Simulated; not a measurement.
# ZrTiN: a trial structure relaxed

The task: take a trial cell of ZrTiN to zero force and stress.

Program: an electronic-structure code. Level of theory: DFT PBE, scalar-relativistic, plane waves, PAW. These are calculated values, not measurements.

## 1. The system as given

The structure is hexagonal, space group P-6m2 (No. 187). The conventional cell has a = 3.699 Å, b = 3.699 Å, c = 3.938 Å, α = 90.00°, β = 90.00°, γ = 120.00°. Around Zr (site symmetry -6m2) lie 3 Ti at 2.14 Å and 6 N at 2.90 Å. Ti (site symmetry -6m2) is surrounded by 3 Zr at 2.14 Å and 6 N at 2.90 Å. N (site symmetry -6m2) has 6 Zr at 2.90 Å and 6 Ti at 2.90 Å in its first shell of neighbours.

As a file:

```cif
data_structure
_symmetry_space_group_name_H-M 'P 1'
_symmetry_Int_Tables_number 1
_cell_length_a 3.6994
_cell_length_b 3.6994
_cell_length_c 3.9375
_cell_angle_alpha 90.000
_cell_angle_beta 90.000
_cell_angle_gamma 120.000
_cell_volume 46.67
loop_
_atom_site_label
_atom_site_type_symbol
_atom_site_fract_x
_atom_site_fract_y
_atom_site_fract_z
_atom_site_occupancy
Zr1 Zr 0.66667 0.33333 0.50000 1
Ti1 Ti 0.33333 0.66667 0.50000 1
N1 N 0.00000 0.00000 0.00000 1
```

The cell is invented: species swapped into a database cell of EuAlSi (P-6m2, No. 187), with N on the Eu sites, Zr on the Al sites and Ti on the Si sites. The dimensions are guesses.

## 2. A first look at the guess

File input.yaml:

```yaml
crystal:
  lattice:
    - [3.69936536, 0.0, 0.0]
    - [-1.84968268, 3.20374438, 0.0]
    - [0.0, 0.0, 3.93753084]
  atoms:
    - { symbol: Zr, position: [0.66666667, 0.33333333, 0.5] }
    - { symbol: Ti, position: [0.33333333, 0.66666667, 0.5], spin: 1.0 }
    - { symbol: "N", position: [0.0, 0.0, 0.0] }
basis:
  ecutwfc: 420
kpoints:
  mp_grid: { grid: [6, 6, 4] }
hamiltonian:
  xc: pbe
scf:
  occupations: { method: gaussian, width: 0.1 }
  lower_state_search: "off"
output:
  forces: true
  stress: true
  eigenvalues: true
  populations: true
magnetization:
  spin_polarized: true
```

Started as:

```
$ dft run input.yaml --threads 1 --pin off --max-ram 2560MiB --backend cpu --events-out ev --progress --plain --runs-dir out
```

The log of the run (excerpt; [...] marks lines left out):

```text
Warning: RAYON_NUM_THREADS=1 ignored (pool sized by the plan → 1); use --threads N
[...]
Pseudopotentials: kind: paw
Pseudopotential: Zr, paw, valence charge 12, recommended cutoff 420 eV (normal), Zr.paw
Pseudopotential: Ti, paw, valence charge 12, recommended cutoff 420 eV (normal), Ti.paw
Pseudopotential: N, paw, valence charge 5, recommended cutoff 420 eV (normal), N.paw
Functional definition: PBE
[...]
Crystal: 3 atoms, lattice volume = 46.667 Å³
Basis set: ecut = 420 eV, 901 PW (Γ), exchange–correlation on 50×50×54 points (8 copies of the dense FFT grid, shifted against one another)
Bands: 19, of which v1, the nominal top of the filled ones, is band 15 counted from 1 (14 counted from 0)
Symmetry: 12 space group operations
Space group: P-6m2 (ITA 187), of the structure as read, at distance tolerance 3.6e-5 Å
[...]
WARN: the starting moments were not kept: the SCF closed with an absolute magnetisation of 1.5e-5 μB, where they sum to 1 μB in size (1 site). That is at most 0.1 of that sum. Measured as dr2_m measures the in/out step, that magnetisation stands 3.7e-11 eV from none, at or under the [...]
Fermi energy:    12.722315 eV
[...]
--- Forces (eV/Å), atoms counted from 1 ---
  atom   1  Zr     0.00000000    -0.00000000     0.00000000
  atom   2  Ti    -0.00000000     0.00000000     0.00000000
  atom   3  N      0.00000000    -0.00000000     0.00000000
[...]
--- Stress (GPa, compression-positive) ---
       31.482667       0.000000       0.000000
        0.000000      31.482667       0.000000
        0.000000       0.000000     -36.912193
  P = ⅓ Tr σ = 8.6844 GPa (86.844 kbar)
--- Band table (eV; the first three rows and the last of 42) ---
  k-point 0 ↑: bands = ["-43.4285", "-35.6131", "-20.4861", "-20.4861", "-19.6905", "-13.6603", "-13.5936", "-13.5936", "-0.5436", "10.8098", "10.8269", "11.1007", "11.1007", "12.4747", "12.4747", "12.6335", "14.9497", "14.9497", "15.6561"]
[...]
--- Löwdin populations: 3 sites ---
  site symbol       q [e]    m [muB]
     0     Zr     11.6664    -0.0000
     1     Ti     11.4808    -0.0000
     2      N      5.7446     0.0000
  spilling = 0.003732 (of n_electrons = 29.000000)
```

Wall time 22 s (1 thread of Intel Xeon at 2.50GHz (Skylake/Cascade Lake), shared host); peak memory 0.37 GiB.

By site:

```
atom  Löwdin electrons
 Zr1             11.67
 Ti2             11.48
  N3              5.74
```

Read-out: pressure 8.7 GPa, largest force 0.00 eV/Å, gap on this mesh none (metal). A cheap, loose relaxation comes first.

[end of part 1 of 3]
